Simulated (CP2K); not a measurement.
# A workflow on C8H16 (trans-1,4-Dimethylcyclohexane), part 2 of 2

CP2K 2026.2. The steps go on from the part before.

**3. Molecular dynamics at AM1 (LANGEVIN dynamics) (run 2)**

molecule.xyz reads:

```xyz
24

C     10.295230     8.443359     5.791511
C      8.929624     7.956335     6.223078
C      9.006489     6.524430     6.732855
C      7.653316     6.032352     7.200859
C      7.072241     6.944356     8.271705
C      5.707003     6.457286     8.704323
C      6.994824     8.376129     7.761648
C      8.347860     8.868429     7.293487
H     10.227812     9.484593     5.394018
H     10.707369     7.782767     4.991207
H     11.005859     8.439691     6.652899
H      8.241662     7.976499     5.330662
H      9.740572     6.470127     7.579176
H      9.385586     5.858184     5.914830
H      6.947924     5.984852     6.330084
H      7.753182     4.993683     7.610665
H      7.760855     6.924360     9.163621
H      5.774222     5.414864     9.098735
H      4.994725     6.464031     7.844323
H      5.296951     7.115897     9.507331
H      6.260756     8.430076     6.915289
H      6.615612     9.042480     8.579526
H      9.053155     8.916593     8.164310
H      8.247732     9.906907     6.883247
```

gas.inp reads:

```
&GLOBAL
  PROJECT_NAME gas
  RUN_TYPE MD
  PRINT_LEVEL LOW
  SEED 2571
&END GLOBAL

&FORCE_EVAL
  METHOD Quickstep
  &DFT
    CHARGE 0
    MULTIPLICITY 1
    &QS
      METHOD AM1
      EPS_DEFAULT 1.0E-10
      &SE
        &COULOMB
          CUTOFF [angstrom] 50
          RC_RANGE [angstrom] 0
        &END COULOMB
        &EXCHANGE
          CUTOFF [angstrom] 50
          RC_RANGE [angstrom] 0
        &END EXCHANGE
      &END SE
    &END QS
    &POISSON
      PERIODIC NONE
      POISSON_SOLVER ANALYTIC
    &END POISSON
    &SCF
      SCF_GUESS ATOMIC
      EPS_SCF 1.0E-07
      MAX_SCF 100
      ADDED_MOS 2
      &DIAGONALIZATION
        ALGORITHM STANDARD
      &END DIAGONALIZATION
      &MIXING
        METHOD DIRECT_P_MIXING
        ALPHA 0.4
      &END MIXING
    &END SCF
    &PRINT
      &MOMENTS
        PERIODIC F
        REFERENCE COM
        MAX_MOMENT 1
      &END MOMENTS
      &MULLIKEN OFF
      &END MULLIKEN
      &HIRSHFELD OFF
      &END HIRSHFELD
    &END PRINT
  &END DFT
  &SUBSYS
    &CELL
      ABC [angstrom] 16 14.9 14.5
      PERIODIC NONE
    &END CELL
    &TOPOLOGY
      COORD_FILE_NAME molecule.xyz
      COORD_FILE_FORMAT XYZ
      &CENTER_COORDINATES
      &END CENTER_COORDINATES
    &END TOPOLOGY
  &END SUBSYS
&END FORCE_EVAL

&MOTION
  &MD
    ENSEMBLE LANGEVIN
    STEPS 50
    TIMESTEP 0.5
    TEMPERATURE 500
    &LANGEVIN
      GAMMA 0.01
    &END LANGEVIN
  &END MD
  &PRINT
    &TRAJECTORY
      &EACH
        MD 1
      &END EACH
    &END TRAJECTORY
    &FORCES ON
      &EACH
        MD 1
      &END EACH
    &END FORCES
    &RESTART OFF
    &END RESTART
    &RESTART_HISTORY OFF
    &END RESTART_HISTORY
  &END PRINT
&END MOTION
```

Launch:

```
$ OMP_NUM_THREADS=1 cp2k.psmp -i gas.inp -o gas.out
```

The program printed:

```text
CP2K| version string:                                       CP2K version 2026.2
 CP2K| Input file name                                                   gas.inp

 GLOBAL| Basis set file name                                           BASIS_SET
 GLOBAL| Potential file name                                           POTENTIAL
 GLOBAL| Coordinate file name                                       molecule.xyz
 GLOBAL| Method name                                                        CP2K
 GLOBAL| Project name                                                        gas
 GLOBAL| Run type                                                             MD
 GLOBAL| FFT library                                                       FFTW3
 GLOBAL| Diagonalization library                                       ScaLAPACK
 GLOBAL| Global print level                                                  LOW
 GLOBAL| Total number of message passing processes                             1
 GLOBAL| Number of threads for this process                                    1
 GLOBAL| CPU model name                                                  UNKNOWN

 GENERATE|  Preliminary Number of Bonds generated:                             0
 GENERATE|  Achieved consistency in connectivity generation.

                                   2008 - 2015

 SEMIEMPIRICAL|                             Coulomb Integral cutoff/taper values
 SEMIEMPIRICAL| Cutoff [a.u.]                                             94.486
 SEMIEMPIRICAL| Taper  [a.u.]                                             94.486
 SEMIEMPIRICAL| Range  [a.u.]                                              0.000

 SEMIEMPIRICAL|                            Exchange Integral cutoff/taper values
 SEMIEMPIRICAL| Cutoff [a.u.]                                             94.486
 SEMIEMPIRICAL| Taper  [a.u.]                                             94.486
 SEMIEMPIRICAL| Range  [a.u.]                                              0.000

 TOTAL NUMBERS AND MAXIMUM NUMBERS

  Total number of            - Atomic kinds:                                   2
                             - Atoms:                                         24
                             - Shell sets:                                    32
                             - Shells:                                        32
                             - Primitive Cartesian functions:                192
                             - Cartesian basis functions:                     48
                             - Spherical basis functions:                     48

  Maximum angular momentum of the orbital basis functions:                     1

 SCF PARAMETERS         Density guess:                                    ATOMIC
                        --------------------------------------------------------
                        max_scf:                                             100
                        max_scf_history:                                       0
                        max_diis:                                              4
                        --------------------------------------------------------
                        eps_scf:                                        1.00E-07
                        eps_scf_history:                                0.00E+00
                        eps_diis:                                       1.00E-01
                        eps_eigval:                                     1.00E-05
                        --------------------------------------------------------
                        level_shift [a.u.]:                             0.000000
                        added MOs                                         2    0
                        --------------------------------------------------------
                        Mixing method:                           DIRECT_P_MIXING
                        --------------------------------------------------------
                        No outer SCF

 LD| Parameters for Langevin dynamics
 LD| Gamma [1/fs]                                                      1.000E-02
 LD| Noisy Gamma [1/fs]                                                0.000E+00
 LD| Shadow Gamma [1/fs]                                               0.000E+00
 LD| Variance [a.u.]                                                   1.583E-05

 MD_PAR| Molecular dynamics protocol (MD input parameters)
 MD_PAR| Ensemble type                                                  LANGEVIN
 MD_PAR| Number of time steps                                                 50
 MD_PAR| Time step [fs]                                                 0.500000
 MD_PAR| Temperature [K]                                              500.000000
 MD_PAR| Temperature tolerance [K]                                      0.000000
 MD_PAR| Print MD information every                                    1 step(s)
 MD_PAR| File type   Print frequency [steps]                          File names
 MD_PAR| Coordinates          1                                    gas-pos-1.xyz
 MD_PAR| Velocities           1                                    gas-vel-1.xyz
 MD_PAR| Energies             1                                       gas-1.ener
 MD_PAR| Dump                20                                    gas-1.restart

[... 55 lines left out ...]
  *** SCF run converged in    15 steps ***
[... 55 lines left out ...]
  *** SCF run converged in     9 steps ***
[... 59 lines left out ...]
  *** SCF run converged in     9 steps ***
[... 60 lines left out ...]
  *** SCF run converged in    10 steps ***
[... 60 lines left out ...]
  *** SCF run converged in    10 steps ***
[... 60 lines left out ...]
  *** SCF run converged in    10 steps ***
[... 60 lines left out ...]
  *** SCF run converged in    10 steps ***
[... 60 lines left out ...]
  *** SCF run converged in    10 steps ***
[... 60 lines left out ...]
  *** SCF run converged in    10 steps ***
[... 60 lines left out ...]
  *** SCF run converged in    10 steps ***
[... 60 lines left out ...]
  *** SCF run converged in    10 steps ***
[... 60 lines left out ...]
  *** SCF run converged in    10 steps ***
[... 60 lines left out ...]
  *** SCF run converged in    10 steps ***
[... 60 lines left out ...]
  *** SCF run converged in    10 steps ***
[... 60 lines left out ...]
  *** SCF run converged in    10 steps ***
[... 60 lines left out ...]
  *** SCF run converged in    10 steps ***
[... 59 lines left out ...]
  *** SCF run converged in     9 steps ***
[... 60 lines left out ...]
  *** SCF run converged in    10 steps ***
[... 60 lines left out ...]
  *** SCF run converged in    10 steps ***
[... 60 lines left out ...]
  *** SCF run converged in    10 steps ***
[... 60 lines left out ...]
  *** SCF run converged in    10 steps ***
[... 60 lines left out ...]
  *** SCF run converged in    10 steps ***
[... 54 lines left out ...]
  *** SCF run converged in    10 steps ***
[... 60 lines left out ...]
  *** SCF run converged in    10 steps ***
[... 60 lines left out ...]
  *** SCF run converged in    10 steps ***
[... 60 lines left out ...]
  *** SCF run converged in    10 steps ***
[... 60 lines left out ...]
  *** SCF run converged in    10 steps ***
[... 60 lines left out ...]
  *** SCF run converged in    10 steps ***
[... 60 lines left out ...]
  *** SCF run converged in    10 steps ***
[... 60 lines left out ...]
  *** SCF run converged in    10 steps ***
[... 60 lines left out ...]
  *** SCF run converged in    10 steps ***
[... 60 lines left out ...]
  *** SCF run converged in    10 steps ***
[... 60 lines left out ...]
  *** SCF run converged in    10 steps ***
[... 60 lines left out ...]
  *** SCF run converged in    10 steps ***
[... 60 lines left out ...]
  *** SCF run converged in    10 steps ***
[... 60 lines left out ...]
  *** SCF run converged in    10 steps ***
[... 60 lines left out ...]
  *** SCF run converged in    10 steps ***
[... 60 lines left out ...]
  *** SCF run converged in    10 steps ***
[... 60 lines left out ...]
  *** SCF run converged in    10 steps ***
[... 60 lines left out ...]
  *** SCF run converged in    10 steps ***
[... 60 lines left out ...]
  *** SCF run converged in    10 steps ***
[... 60 lines left out ...]
  *** SCF run converged in    10 steps ***
[... 60 lines left out ...]
  *** SCF run converged in    10 steps ***
[... 60 lines left out ...]
  *** SCF run converged in    10 steps ***
[... 1 line left out ...]
  Core-core repulsion energy [eV]:                           5470.93753168089916
  Core Hamiltonian energy [eV]:                             -1870.51414741121766
  Two-electron integral energy [eV]:                        -9692.02119963179393
  Electronic energy [eV]:                                   -6716.52474722711395

  Total energy [eV]:                                        -1245.58721554621570

  Atomic reference energy [eV]:                              1244.30281557186549
  Heat of formation [kcal/mol]:                               -29.61896939049769

 SE_DIPOLE| Dipole type                                             non-periodic
 SE_DIPOLE| Moment [a.u.]           0.01306514      -0.01092291       0.00791787
 SE_DIPOLE| Moment [Debye]          0.03320827      -0.02776326       0.02012521
 SE_DIPOLE| Derivative [a.u.]       0.00020272       0.00007759      -0.00014461

 ENERGY| Total FORCE_EVAL ( QS ) energy [hartree]            -45.774489901442792

 MD| ***************************************************************************
 MD| Step number                                                              49
 MD| Time [fs]                                                         24.500000
 MD| Conserved quantity [hartree]                            -0.457377899760E+02
 MD| ---------------------------------------------------------------------------
 MD|                                          Instantaneous             Averages
 MD| CPU time per MD step [s]                      0.055109             0.056781
 MD| Energy drift per atom [K]           0.200656725411E+03   0.967807394300E+02
 MD| Potential energy [hartree]         -0.457744899014E+02  -0.457776977050E+02
 MD| Kinetic energy [hartree]            0.366999254926E-01   0.320128400646E-01
 MD| Temperature [K]                             351.178971           306.328585
 MD| ***************************************************************************
 MD| Estimated peak process memory after this step [MiB]                     141

 --------------------------
 MD STEP:           50 / 50
 --------------------------

 Extrapolation method: ASPC

 Number of electrons:                                                         48
 Number of occupied orbitals:                                                 24
 Number of molecular orbitals:                                                26

 Number of orbital functions:                                                 48
 Number of independent orbital functions:                                     48

 SCF WAVEFUNCTION OPTIMIZATION

  Step     Update method      Time    Convergence         Total energy    Change
  ------------------------------------------------------------------------------
     1 P_Mix/Diag. 0.40E+00    0.0     0.00089511       -45.7753985972 -4.58E+01
     2 P_Mix/Diag. 0.40E+00    0.0     0.00066113       -45.7754064959 -7.90E-06
     3 DIIS/Diag.  0.59E-04    0.0     0.00071685       -45.7754120869 -5.59E-06
     4 DIIS/Diag.  0.34E-04    0.0     0.00005617       -45.7754227445 -1.07E-05
     5 DIIS/Diag.  0.58E-04    0.0     0.00003877       -45.7754226954  4.91E-08
     6 DIIS/Diag.  0.42E-04    0.0     0.00010324       -45.7754227316 -3.61E-08
     7 DIIS/Diag.  0.31E-06    0.0     0.00000080       -45.7754227718 -4.03E-08
     8 DIIS/Diag.  0.15E-06    0.0     0.00000031       -45.7754227718 -3.07E-12
     9 DIIS/Diag.  0.91E-07    0.0     0.00000026       -45.7754227718 -1.99E-13
    10 DIIS/Diag.  0.26E-07    0.0     0.00000003       -45.7754227718 -2.56E-13

  *** SCF run converged in    10 steps ***

  Core-core repulsion energy [eV]:                           5470.93160922528114
  Core Hamiltonian energy [eV]:                             -1870.47891996471571
  Two-electron integral energy [eV]:                        -9692.13057900222339
  Electronic energy [eV]:                                   -6716.54420946582741

  Total energy [eV]:                                        -1245.61260024054650

  Atomic reference energy [eV]:                              1244.30281557186549
  Heat of formation [kcal/mol]:                               -30.20435439468910

 SE_DIPOLE| Dipole type                                             non-periodic
 SE_DIPOLE| Moment [a.u.]           0.01358082      -0.00996517       0.00833423
 SE_DIPOLE| Moment [Debye]          0.03451899      -0.02532893       0.02118350
 SE_DIPOLE| Derivative [a.u.]       0.00016867       0.00016694      -0.00010502

 ENERGY| Total FORCE_EVAL ( QS ) energy [hartree]            -45.775422771834826

 MD| ***************************************************************************
 MD| Step number                                                              50
 MD| Time [fs]                                                         25.000000
 MD| Conserved quantity [hartree]                            -0.457386953063E+02
 MD| ---------------------------------------------------------------------------
 MD|                                          Instantaneous             Averages
 MD| CPU time per MD step [s]                      0.055495             0.056755
 MD| Energy drift per atom [K]           0.188745043731E+03   0.986200255160E+02
 MD| Potential energy [hartree]         -0.457754227718E+02  -0.457776522063E+02
 MD| Kinetic energy [hartree]            0.367274655733E-01   0.321071325748E-01
 MD| Temperature [K]                             351.442500           307.230863
 MD| ***************************************************************************
 MD| Estimated peak process memory after this step [MiB]                     141

 MEMORY| Estimated peak process memory [MiB]                                 141

 -------------------------------------------------------------------------------
 -                                                                             -
 -                                T I M I N G                                  -
 -                                                                             -
 -------------------------------------------------------------------------------
 SUBROUTINE                       CALLS  ASD         SELF TIME        TOTAL TIME
                                MAXIMUM       AVERAGE  MAXIMUM  AVERAGE  MAXIMUM
 CP2K                                 1  1.0    0.004    0.004    2.857    2.857
 qs_mol_dyn_low                       1  2.0    0.007    0.007    2.845    2.845
 qs_forces                           51  4.0    0.004    0.004    2.650    2.650
 velocity_verlet                     50  3.0    0.010    0.010    2.594    2.594
 qs_energies                         51  5.0    0.003    0.003    2.246    2.246
 scf_env_do_scf                      51  6.0    0.002    0.002    1.989    1.989
 scf_env_do_scf_inner_loop          511  7.0    0.047    0.047    1.987    1.987
 qs_scf_new_mos                     511  8.0    0.008    0.008    1.219    1.219
 rebuild_ks_matrix                  562  8.7    0.002    0.002    0.781    0.781
 build_se_fock_matrix               562  9.7    0.011    0.011    0.780    0.780
 calculate_dm_sparse                561  9.0    0.005    0.005    0.684    0.684
 cp_dbcsr_plus_fm_fm_t              561 10.0    0.010    0.010    0.675    0.675
 qs_ks_update_qs_env                511  8.0    0.004    0.004    0.623    0.623
 dbcsr_multiply_generic             561 11.0    0.029    0.029    0.508    0.508
 build_fock_matrix_coulomb          562 10.7    0.309    0.309    0.481    0.481
 -------------------------------------------------------------------------------

 -------------------------------------------------------------------------------
```

Run time: 3.3 s. Hardware: 1 thread of Arm Neoverse N1, shared host; peak memory 0.14 GiB.

The path in brief:

| step | potential energy change (eV) | largest force (eV/Å) | temperature (K) |
| --- | --- | --- | --- |
| 0 | 0.0000 | 0.0062 | 500 |
| 3 | 0.2647 | 2.2228 | 413 |
| 6 | 0.6527 | 2.7886 | 268 |
| 9 | 0.7975 | 3.7307 | 224 |
| 12 | 0.9316 | 4.4238 | 191 |
| 15 | 1.0948 | 4.6694 | 151 |
| 18 | 0.9054 | 4.1836 | 231 |
| 21 | 0.4909 | 2.9115 | 383 |
| 24 | 0.3914 | 2.3060 | 446 |
| 27 | 0.5662 | 3.1985 | 395 |
| 30 | 0.6454 | 3.1054 | 366 |
| 33 | 0.7186 | 3.3115 | 329 |
| 36 | 0.9969 | 3.1914 | 236 |
| 39 | 1.1550 | 3.3239 | 205 |
| 42 | 0.9863 | 3.2100 | 289 |
| 45 | 0.8254 | 3.0861 | 346 |
| 48 | 0.8452 | 3.7243 | 327 |
| 50 | 0.8128 | 3.4767 | 351 |

**4. Summary of results**

This closing draws on all 2 parts.

| quantity | value |
| --- | --- |
| run 1, AM1: total energy at the end | -45.80529 Eh |
| run 1, AM1: dipole moment | 0.00 D |
| run 1, AM1: heat of formation | -48.9 kcal/mol |
| run 2, AM1: potential energy of the last frame | -45.77542 Eh |

**Reading.** The optimisation (run 1, AM1) took 13 steps. At AM1: The measured heat of formation at 298 K is -44.1 kcal/mol (CRC Handbook of Chemistry and Physics); the method is off by -4.9 kcal/mol. The run spans only 25 fs, so it is not equilibrated: the temperature averages 321 K over its second half, against 500 K at the start, as kinetic energy flows into the vibrations of a start near a minimum.
